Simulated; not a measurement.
# TiSi: symmetry broken, then relaxed and further scans, part 3 of 3

The task, for TiSi: break the symmetry and see whether a relaxation comes back.

DFT r2SCAN, scalar-relativistic, plane waves, PAW. Earlier steps stand in the parts before.

### Step 9. Relaxing from there

input.yaml reads:

```yaml
crystal:
  lattice:
    - [1.8153525072, -2.0775108408, 0.0]
    - [1.8153525072, 2.0775108408, 0.0]
    - [0.0, 0.0, 3.8135469598]
  atoms:
    - { symbol: Ti, position: [0.4836424138, 0.4948147117, -0.0054491993] }
    - { symbol: Si, position: [0.0163575862, 0.0051852883, 0.5054491993] }
basis:
  ecutwfc: 500
kpoints:
  mp_grid: { grid: [12, 12, 10] }
hamiltonian:
  xc: r2scan
scf:
  occupations: { method: gaussian, width: 0.15 }
output:
  forces: true
  stress: true
  eigenvalues: true
relax:
  adjacent_minimum: "off"
  f_tol: 0.01
  max_steps: 80
  cell: { stress_tol: 0.1 }
```

Started as:

```bash
$ dft run input.yaml --threads 2 --pin off --max-ram 5120MiB --backend cpu --events-out ev --progress --plain --runs-dir out
```

Standard output:

```text
Warning: RAYON_NUM_THREADS=2 ignored (pool sized by the plan → 2); use --threads N
Engine: dft, x86_64-unknown-linux-gnu
Pseudopotentials: kind: paw
Pseudopotential: Ti, paw, valence charge 12, recommended cutoff 500 eV (meta_gga), Ti.paw
Pseudopotential: Si, paw, valence charge 4, recommended cutoff 500 eV (meta_gga), Si.paw
Functional definition: r2SCAN
  parameter k0 = 0.174
  parameter k1 = 0.065
  parameter a1 = 4.9479
  exchange = r2scan_x(k0 = k0, k1 = k1, a1 = a1)
  correlation = r2scan_c
Crystal: 2 atoms, lattice volume = 28.765 Å³
Basis set: ecut = 500 eV, 729 PW (Γ), exchange–correlation on 96×96×120 points (64 copies of the dense FFT grid, shifted against one another)
Bands: 12, of which v1, the nominal top of the filled ones, is band 8 counted from 1 (7 counted from 0)
Symmetry: 1 space group operations
Space group: P1 (ITA 1), of the structure as read, at distance tolerance 3.1e-5 Å
k-points: 724 of 1440 (time reversal used)
Non-local potential: Ti, projectors of the file, l = 0: 3, l = 1: 2, l = 2: 3, l = 3: 1
Non-local potential: Si, projectors of the file, l = 0: 2, l = 1: 2, l = 2: 2
PAW form: soft (Blöchl's): semilocal exchange-correlation on the pseudo side does not see the compensation charge
PAW frozen core: Ti, regenerated for the run's functional (the file was generated under x = pbe(κ = 0.804, μ = 0.2195149727645171), c = pbe(β = 0.06672455060314922))
PAW frozen core: Si, regenerated for the run's functional (the file was generated under x = pbe(κ = 0.804, μ = 0.2195149727645171), c = pbe(β = 0.06672455060314922))
PAW one-centre angular grid: Ti, 590 points (default); XC on 160 Gauss nodes
PAW one-centre angular grid: Si, 302 points (default); XC on 160 Gauss nodes
Initial density: superposition of atomic densities (neutral atoms: chi_scale 0, normalization atom), corrected by the library's trained network
Initial wavefunctions: pseudopotential atomic-orbital guess
Functional: x = r2scan, c = r2scan; τ floored in thin density (d = 2e-4 eV/Å³)
SCF iter   1: F=—  HF=-3144.445013 eV  |F-HF|=—  |Δ(HF+E_count)|=         —  Δρ=1.32e-2  dr2=4.58e-2  dr2_τ=2.32e-2  ethr=1.77e-3  ⟨swp⟩=5.0  Hψ=48459  notcnv=0
preconditioner: auto → none  [metal: Δε(μ)=0.006 eV  Ē_g=6.829 eV  σ=0.150 eV  W_gap=0.02  n_scr=6 (ndim 8)  ℏωp=19.6 eV  f_vac=0.000  D(μ)=1.04/eV (n_scr^D=6)  sad-step TF]
SCF iter   2: F=—  HF=-3144.487587 eV  |F-HF|=—  |Δ(HF+E_count)|=   4.26e-2  Δρ=4.42e-3  dr2=3.68e-3  dr2_τ=6.78e-4  ethr=2.86e-4  ⟨swp⟩=2.5  Hψ=22085  notcnv=0
SCF iter   3: F=—  HF=-3144.488147 eV  |F-HF|=—  |Δ(HF+E_count)|=   5.60e-4  Δρ=1.98e-3  dr2=7.74e-4  dr2_τ=4.14e-5  ethr=2.30e-5  ⟨swp⟩=2.4  Hψ=12065  notcnv=0
SCF iter   4: F=—  HF=-3144.488517 eV  |F-HF|=—  |Δ(HF+E_count)|=   3.70e-4  Δρ=8.72e-4  dr2=3.18e-4  dr2_τ=1.76e-5  ethr=4.84e-6  ⟨swp⟩=2.7  Hψ=13545  notcnv=0
SCF iter   5: F=—  HF=-3144.488485 eV  |F-HF|=—  |Δ(HF+E_count)|=   3.23e-5  Δρ=1.35e-4  dr2=1.57e-6  dr2_τ=2.68e-7  ethr=1.99e-6  ⟨swp⟩=2.1  Hψ=10551  notcnv=0
SCF iter   6: F=—  HF=-3144.488486 eV  |F-HF|=—  |Δ(HF+E_count)|=   1.09e-6  Δρ=1.72e-5  dr2=6.74e-8  dr2_τ=2.98e-9  ethr=6.25e-10  ⟨swp⟩=3.1  Hψ=35868  notcnv=0
SCF iter   7: F=-3144.488486 eV  HF=-3144.488486 eV  |F-HF|=6.81e-9  |Δ(HF+E_count)|=  2.99e-10  Δρ=5.99e-6  dr2=1.34e-8  dr2_τ=3.99e-10  ethr=4.21e-10  ⟨swp⟩=2.1  Hψ=29425  notcnv=0
SCF 1 converged in 7 iterations: F = -3144.488486 eV  dr2 = 1.34e-8
relax step   1: F+E_penalty+E_count = -3144.48848603 eV  Δ(F+E_penalty+E_count) = +0.000e0 eV  max|allowed force component| = 4.896e-1 eV/Å  Δτ_max = 0.0000 Å  P = +0.451 GPa  Ω = 28.765 Å³  (7 SCF iters, dr2 threshold 1.00e-7 eV, accepted)
Crystal: 2 atoms, lattice volume = 28.654 Å³
Initial density: handed on by an earlier stage of this run
Initial wavefunctions: those handed on with the density
iter 1 solved again at ethr=9.16e-5 eV; its pass at ethr=3.10e-3 eV (dr2=1.47e-2 eV) is discarded
SCF iter   1: F=—  HF=-3144.465118 eV  |F-HF|=—  |Δ(HF+E_count)|=         —  Δρ=7.23e-3  dr2=1.49e-2  dr2_τ=9.57e-2  ethr=9.16e-5  ⟨swp⟩=1.0  Hψ=54571  notcnv=0
preconditioner: auto → none  [metal: Δε(μ)=0.000 eV  Ē_g=6.744 eV  σ=0.150 eV  W_gap=0.00  n_scr=6 (ndim 8)  ℏωp=19.6 eV  f_vac=0.000  D(μ)=1.09/eV (n_scr^D=6)]
SCF iter   2: F=—  HF=-3144.514573 eV  |F-HF|=—  |Δ(HF+E_count)|=   4.95e-2  Δρ=2.69e-3  dr2=1.03e-3  dr2_τ=1.18e-4  ethr=9.16e-5  ⟨swp⟩=2.0  Hψ=14971  notcnv=0
SCF iter   3: F=—  HF=-3144.514821 eV  |F-HF|=—  |Δ(HF+E_count)|=   2.48e-4  Δρ=1.37e-3  dr2=2.56e-4  dr2_τ=2.05e-5  ethr=6.42e-6  ⟨swp⟩=2.1  Hψ=11475  notcnv=0
SCF iter   4: F=—  HF=-3144.514977 eV  |F-HF|=—  |Δ(HF+E_count)|=   1.56e-4  Δρ=8.30e-4  dr2=2.33e-4  dr2_τ=1.18e-5  ethr=1.60e-6  ⟨swp⟩=3.0  Hψ=14942  notcnv=0
SCF iter   5: F=—  HF=-3144.514954 eV  |F-HF|=—  |Δ(HF+E_count)|=   2.30e-5  Δρ=2.78e-4  dr2=8.35e-6  dr2_τ=1.05e-6  ethr=1.46e-6  ⟨swp⟩=2.2  Hψ=10739  notcnv=0
SCF iter   6: F=—  HF=-3144.514962 eV  |F-HF|=—  |Δ(HF+E_count)|=   8.49e-6  Δρ=4.33e-5  dr2=2.00e-7  dr2_τ=1.65e-8  ethr=5.22e-8  ⟨swp⟩=2.6  Hψ=14251  notcnv=0
SCF iter   7: F=-3144.514962 eV  HF=-3144.514962 eV  |F-HF|=7.76e-9  |Δ(HF+E_count)|=   2.10e-7  Δρ=1.02e-5  dr2=8.47e-9  dr2_τ=1.15e-9  ethr=1.25e-9  ⟨swp⟩=5.0  Hψ=37244  notcnv=0
SCF 2 converged in 7 iterations: F = -3144.514962 eV  dr2 = 8.47e-9
relax step   2: F+E_penalty+E_count = -3144.51496228 eV  Δ(F+E_penalty+E_count) = -2.648e-2 eV  max|allowed force component| = 5.763e-2 eV/Å  Δτ_max = 0.0403 Å  P = +0.587 GPa  Ω = 28.654 Å³  energy of the carried Pulay correction = +3.700e-5 eV  (7 SCF iters, dr2 threshold 2.00e-7 eV, accepted)
Crystal: 2 atoms, lattice volume = 28.724 Å³
iter 1 solved again at ethr=6.55e-6 eV; its pass at ethr=3.10e-3 eV (dr2=1.05e-3 eV) is discarded
SCF iter   1: F=—  HF=-3144.508668 eV  |F-HF|=—  |Δ(HF+E_count)|=         —  Δρ=2.51e-3  dr2=1.07e-3  dr2_τ=1.37e-2  ethr=6.55e-6  ⟨swp⟩=2.1  Hψ=53533  notcnv=0
preconditioner: auto → none  [metal: Δε(μ)=0.001 eV  Ē_g=6.729 eV  σ=0.150 eV  W_gap=0.00  n_scr=6 (ndim 8)  ℏωp=19.6 eV  f_vac=0.000  D(μ)=1.08/eV (n_scr^D=6)]
SCF iter   2: F=—  HF=-3144.516495 eV  |F-HF|=—  |Δ(HF+E_count)|=   7.83e-3  Δρ=9.76e-4  dr2=1.02e-4  dr2_τ=9.84e-6  ethr=6.55e-6  ⟨swp⟩=2.0  Hψ=14525  notcnv=0
SCF iter   3: F=—  HF=-3144.516571 eV  |F-HF|=—  |Δ(HF+E_count)|=   7.59e-5  Δρ=3.53e-4  dr2=1.52e-5  dr2_τ=1.48e-6  ethr=6.38e-7  ⟨swp⟩=2.8  Hψ=13286  notcnv=0
SCF iter   4: F=—  HF=-3144.516585 eV  |F-HF|=—  |Δ(HF+E_count)|=   1.38e-5  Δρ=1.72e-4  dr2=1.19e-5  dr2_τ=4.80e-7  ethr=9.52e-8  ⟨swp⟩=2.5  Hψ=13984  notcnv=0
SCF iter   5: F=—  HF=-3144.516583 eV  |F-HF|=—  |Δ(HF+E_count)|=   1.44e-6  Δρ=6.66e-5  dr2=1.63e-6  dr2_τ=7.83e-8  ethr=7.47e-8  ⟨swp⟩=2.4  Hψ=12355  notcnv=0
SCF iter   6: F=-3144.516583 eV  HF=-3144.516583 eV  |F-HF|=1.18e-8  |Δ(HF+E_count)|=   1.46e-7  Δρ=1.87e-5  dr2=4.88e-8  dr2_τ=1.94e-9  ethr=1.25e-9  ⟨swp⟩=3.0  Hψ=30400  notcnv=0
SCF 3 converged in 6 iterations: F = -3144.516583 eV  dr2 = 4.88e-8
relax step   3: F+E_penalty+E_count = -3144.51658331 eV  Δ(F+E_penalty+E_count) = -1.621e-3 eV  max|allowed force component| = 1.496e-3 eV/Å  Δτ_max = 0.0153 Å  P = +0.124 GPa  Ω = 28.724 Å³  energy of the carried Pulay correction = +1.344e-5 eV  (6 SCF iters, dr2 threshold 2.00e-7 eV, accepted)
Crystal: 2 atoms, lattice volume = 28.731 Å³
iter 1 solved again at ethr=5.98e-8 eV; its pass at ethr=3.10e-3 eV (dr2=9.57e-6 eV) is discarded
SCF iter   1: F=—  HF=-3144.516601 eV  |F-HF|=—  |Δ(HF+E_count)|=         —  Δρ=2.49e-4  dr2=1.02e-5  dr2_τ=4.19e-5  ethr=5.98e-8  ⟨swp⟩=2.0  Hψ=54987  notcnv=0
preconditioner: auto → none  [metal: Δε(μ)=0.002 eV  Ē_g=6.730 eV  σ=0.150 eV  W_gap=0.01  n_scr=6 (ndim 8)  ℏωp=19.6 eV  f_vac=0.000  D(μ)=1.07/eV (n_scr^D=6)]
SCF iter   2: F=—  HF=-3144.516653 eV  |F-HF|=—  |Δ(HF+E_count)|=   5.26e-5  Δρ=1.44e-4  dr2=4.14e-6  dr2_τ=2.44e-7  ethr=5.98e-8  ⟨swp⟩=2.0  Hψ=13953  notcnv=0
SCF iter   3: F=—  HF=-3144.516654 eV  |F-HF|=—  |Δ(HF+E_count)|=   9.71e-7  Δρ=1.03e-4  dr2=2.82e-6  dr2_τ=1.25e-7  ethr=2.59e-8  ⟨swp⟩=2.4  Hψ=12691  notcnv=0
SCF iter   4: F=-3144.516654 eV  HF=-3144.516654 eV  |F-HF|=2.74e-8  |Δ(HF+E_count)|=   9.71e-8  Δρ=3.32e-5  dr2=1.53e-7  dr2_τ=1.71e-8  ethr=1.25e-9  ⟨swp⟩=3.1  Hψ=32619  notcnv=0
SCF 4 converged in 4 iterations: F = -3144.516654 eV  dr2 = 1.53e-7
relax step   4: F+E_penalty+E_count = -3144.51665431 eV  Δ(F+E_penalty+E_count) = -7.100e-5 eV  max|allowed force component| = 8.427e-4 eV/Å  Δτ_max = 0.0003 Å  P = +0.048 GPa  Ω = 28.731 Å³  energy of the carried Pulay correction = +1.126e-5 eV  (4 SCF iters, dr2 threshold 2.00e-7 eV, accepted)
Crystal: 2 atoms, lattice volume = 28.736 Å³
iter 1 solved again at ethr=1.23e-7 eV; its pass at ethr=3.10e-3 eV (dr2=1.98e-5 eV) is discarded
SCF iter   1: F=—  HF=-3144.516639 eV  |F-HF|=—  |Δ(HF+E_count)|=         —  Δρ=2.85e-4  dr2=2.12e-5  dr2_τ=4.44e-5  ethr=1.23e-7  ⟨swp⟩=2.0  Hψ=54957  notcnv=0
preconditioner: auto → none  [metal: Δε(μ)=0.003 eV  Ē_g=6.732 eV  σ=0.150 eV  W_gap=0.01  n_scr=6 (ndim 8)  ℏωp=19.6 eV  f_vac=0.000  D(μ)=1.06/eV (n_scr^D=6)]
SCF iter   2: F=—  HF=-3144.516687 eV  |F-HF|=—  |Δ(HF+E_count)|=   4.85e-5  Δρ=1.95e-4  dr2=1.35e-5  dr2_τ=6.32e-7  ethr=1.23e-7  ⟨swp⟩=2.0  Hψ=13826  notcnv=0
SCF iter   3: F=—  HF=-3144.516685 eV  |F-HF|=—  |Δ(HF+E_count)|=   1.60e-6  Δρ=1.13e-4  dr2=2.33e-6  dr2_τ=1.22e-7  ethr=8.43e-8  ⟨swp⟩=2.3  Hψ=11686  notcnv=0
SCF iter   4: F=—  HF=-3144.516686 eV  |F-HF|=—  |Δ(HF+E_count)|=   4.31e-7  Δρ=4.92e-5  dr2=2.47e-7  dr2_τ=1.47e-8  ethr=1.46e-8  ⟨swp⟩=2.0  Hψ=10028  notcnv=0
SCF iter   5: F=-3144.516686 eV  HF=-3144.516686 eV  |F-HF|=6.40e-9  |Δ(HF+E_count)|=   2.23e-7  Δρ=9.78e-6  dr2=9.65e-9  dr2_τ=4.32e-10  ethr=5.50e-10  ⟨swp⟩=4.1  Hψ=26734  notcnv=0
SCF 5 converged in 5 iterations: F = -3144.516686 eV  dr2 = 9.65e-9
relax step   5: F+E_penalty+E_count = -3144.51668615 eV  Δ(F+E_penalty+E_count) = -3.184e-5 eV  max|allowed force component| = 3.960e-4 eV/Å  Δτ_max = 0.0004 Å  P = -0.043 GPa  Ω = 28.736 Å³  energy of the carried Pulay correction = +9.479e-6 eV  (5 SCF iters, dr2 threshold 8.80e-8 eV, accepted)
Initial wavefunctions: pseudopotential atomic-orbital guess (no wavefunctions were taken with the density)
iter 1 solved again at ethr=4.63e-8 eV; its pass at ethr=3.10e-3 eV (dr2=7.40e-6 eV) is discarded
SCF iter   1: F=—  HF=-3144.516676 eV  |F-HF|=—  |Δ(HF+E_count)|=         —  Δρ=1.46e-5  dr2=1.17e-8  dr2_τ=2.67e-8  ethr=4.63e-8  ⟨swp⟩=2.8  Hψ=70227  notcnv=0
preconditioner: auto → none  [metal: Δε(μ)=0.001 eV  Ē_g=6.732 eV  σ=0.150 eV  W_gap=0.00  n_scr=6 (ndim 8)  ℏωp=19.6 eV  f_vac=0.000  D(μ)=1.06/eV (n_scr^D=6)]
SCF iter   2: F=—  HF=-3144.516676 eV  |F-HF|=—  |Δ(HF+E_count)|=   1.10e-7  Δρ=7.71e-6  dr2=3.71e-9  dr2_τ=1.68e-9  ethr=7.31e-11  ⟨swp⟩=2.2  Hψ=13585  notcnv=0
SCF iter   3: F=—  HF=-3144.516676 eV  |F-HF|=—  |Δ(HF+E_count)|=   2.40e-8  Δρ=5.15e-6  dr2=1.24e-8  dr2_τ=4.09e-10  ethr=2.32e-11  ⟨swp⟩=2.0  Hψ=13868  notcnv=0  recentre
SCF iter   4: F=-3144.516676 eV  HF=-3144.516676 eV  |F-HF|=2.73e-11  |Δ(HF+E_count)|=   2.13e-9  Δρ=5.62e-7  dr2=4.83e-11  dr2_τ=4.09e-12  ethr=1.00e-12  ⟨swp⟩=3.0  Hψ=34623  notcnv=0
SCF 6 converged in 4 iterations: F = -3144.516676 eV  dr2 = 4.83e-11
relax step   6: F+E_penalty+E_count = -3144.51667588 eV  Δ(F+E_penalty+E_count) = +1.028e-5 eV  max|allowed force component| = 3.973e-4 eV/Å  Δτ_max = 0.0000 Å  P = -0.043 GPa  Ω = 28.736 Å³  stress off target by 5.33e-2 GPa  SCF on the basis re-selected at this cell (its energy is not comparable with the rows above)  (4 SCF iters)
basis re-selected at this cell: Δ(F+E_penalty+E_count) = +1.028e-5 eV, ΔP = -0.001 GPa vs the last step (what re-selecting the basis moved, of the pressure what is left beyond the Pulay correction that the steps carried, after the strain that the cell walked since its last selection, with what the two solves' SCF thresholds leave and, on support functions, any second-order correction that the steps lacked; it is no measure of the basis error at this ecutwfc). This SCF's stress stands 5.33e-2 GPa from its target on what of the cell is left free (relax.cell.stress_tol is 1.00e-1 GPa) and its largest allowed force component is 3.97e-4 eV/Å (relax.f_tol is 1.00e-2 eV/Å): within both
SCF converged after 4 iterations
Free energy (F): -3144.516676 eV
Harris-Foulkes:  -3144.516676 eV  (|F-HF|=2.73e-11)
Internal energy: -3144.504737 eV  (E = F + TS)
E sigma→0 (E₀):  -3144.510707 eV
Entropy (-TS):   -0.011938 eV (-5.969 meV/atom)
Fermi energy:    13.773183 eV
--- Per-component energies (eV) ---
  E_band       = -138.005210
  E_kinetic    = 317.819988
  E_local      = -948.704512  (includes V_loc(G=0)·N_el)
  E_nonlocal   = 32.292745
  E_hartree    = 409.564759
  E_xc         = -146.654110
  E_vxc        = -186.114130  (∫ρ·V_xc dr)
  E_paw        = -1576.879103  (= ΣΔE_a)
  E_vpaw       = -183.772921  (= ΣTr[D̂ρ^β])
  E_aug_tail   = 0.000105  (compensation charges beyond the density's cutoff)
  E_vtau       = 11.343874  (kinetic-family band-sum trace: ∫τ·v_τ [+ j·A + Jᵃ·Aᵃ] dr)
  E_ewald      = -1231.614721
  E_core_change = -0.329890  (= ΣΔE_core)
  E_smearing   = -0.011938  (= −TS)
  E_closure    = 0.000000  (closes the sum)
  Σ components = -3144.516676   (vs F -3144.516676, Δ=0.00e0)
--- Forces (eV/Å), atoms counted from 1 ---
  atom   1  Ti     0.00039729     0.00023848     0.00024020
  atom   2  Si    -0.00039738    -0.00023828    -0.00024026
  max |Σ_I F_I| component: 2.03e-7 eV/Å
--- Stress (GPa, compression-positive) ---
       -0.029759      -0.004124      -0.002390
       -0.004124      -0.050507      -0.002327
       -0.002391      -0.002327      -0.049437
  P = ⅓ Tr σ = -0.0432 GPa (-0.432 kbar)
--- Band table (eV; the first three rows and the last of 724) ---
  k-point 0: bands = ["-45.3185", "-20.6900", "-20.2124", "-20.1147", "1.0998", "11.0809", "11.6426", "12.3301", "15.6553", "16.3269", "17.1803", "19.4374"]
  k-point 1: bands = ["-45.3183", "-20.6946", "-20.2122", "-20.1146", "1.1989", "10.1697", "12.3579", "12.4041", "15.5130", "16.2397", "17.1875", "19.7193"]
  k-point 2: bands = ["-45.3178", "-20.7063", "-20.2118", "-20.1142", "1.4810", "8.9833", "12.4326", "13.1938", "15.2001", "16.0360", "17.2058", "20.4386"]
  k-point 723: bands = ["-45.1553", "-20.7419", "-20.6653", "-20.5602", "8.5686", "9.6652", "9.9270", "10.7750", "16.1140", "16.2131", "16.5789", "18.1009"]
--- Relaxed structure (5 steps of the walk, 5 accepted, 1 SCFs on fresh bases) ---
  F+E_penalty+E_count = -3144.51667588 eV   max|allowed force component| = 3.973e-4 eV/Å   (the final SCF, on the basis selected at the relaxed cell)
  cell:  # Å, volume = 28.7364 Å³
    - [1.8211889325286206, -2.0687373722581315, -0.00015627381763656185]
    - [1.8212739424428748, 2.068811654884218, 0.00018375815326077173]
    - [2.8868444047677475e-5, 0.000312086912709199, 3.81350250608208]
  atoms:
    - { symbol: Ti, position: [0.5000115306152928, 0.49997053677175096, -3.6573141002808245e-6] }
    - { symbol: Si, position: [-1.1530615292883612e-5, 2.946322824916428e-5, 0.5000036573141002] }
```

It took 2.3 min on 2 threads of Intel Xeon Platinum 8488C (Sapphire Rapids), shared host; peak memory 0.86 GiB.

Relaxation path:

```csv
step,E - E(step 1) (eV/cell),largest force component (eV/Å),pressure (GPa),volume (Å³)
1,0.0000,0.4896,0.45,28.76
2,-0.0265,0.0576,0.59,28.65
3,-0.0281,0.0015,0.12,28.72
4,-0.0282,0.0008,0.05,28.73
5,-0.0282,0.0004,-0.04,28.74
6,-0.0282,0.0004,-0.04,28.74
```

Step 1 is the start. Step 6 repeats the geometry before it on a plane-wave basis chosen anew for that cell, so its energy need not be comparable with the rows above.

|  | before | after | change |
| --- | --- | --- | --- |
| a (Å) | 2.759 | 2.756 | -0.1 % |
| b (Å) | 2.759 | 2.756 | -0.1 % |
| c (Å) | 3.814 | 3.814 | 0.0 % |
| γ (°) | 97.71 | 97.28 | -0.4 % |
| volume (Å³/atom) | 14.38 | 14.37 | -0.1 % |
| shortest distance (Å) | 2.549 | 2.637 | +3.4 % |
| space group (0.01 Å) | P1 | Cmmm | changed |

### Step 10. What came out

This closing draws on all 3 parts. Changes of volume or cell count from the first structure of part 1.

| quantity | value |
| --- | --- |
| cost of the disturbance (test of stability by relaxation, step 7) | 14.0 meV/atom |
| end of the relaxation, from the reference (test of stability by relaxation, step 7) | -0.1 meV/atom |
| final space group (test of stability by relaxation, step 7) | Cmmm (tolerance 0.05 Å; reference Cmmm) |
| volume change (test of stability by relaxation, step 7) | -0.10 % |

What this shows: Symmetry broken, then relaxed, step 3: one relaxation did not finish, so whether it returns stays open. Test of stability by relaxation, step 7: it comes back to the reference (within 1.5 meV/atom), so the structure resists this disturbance.
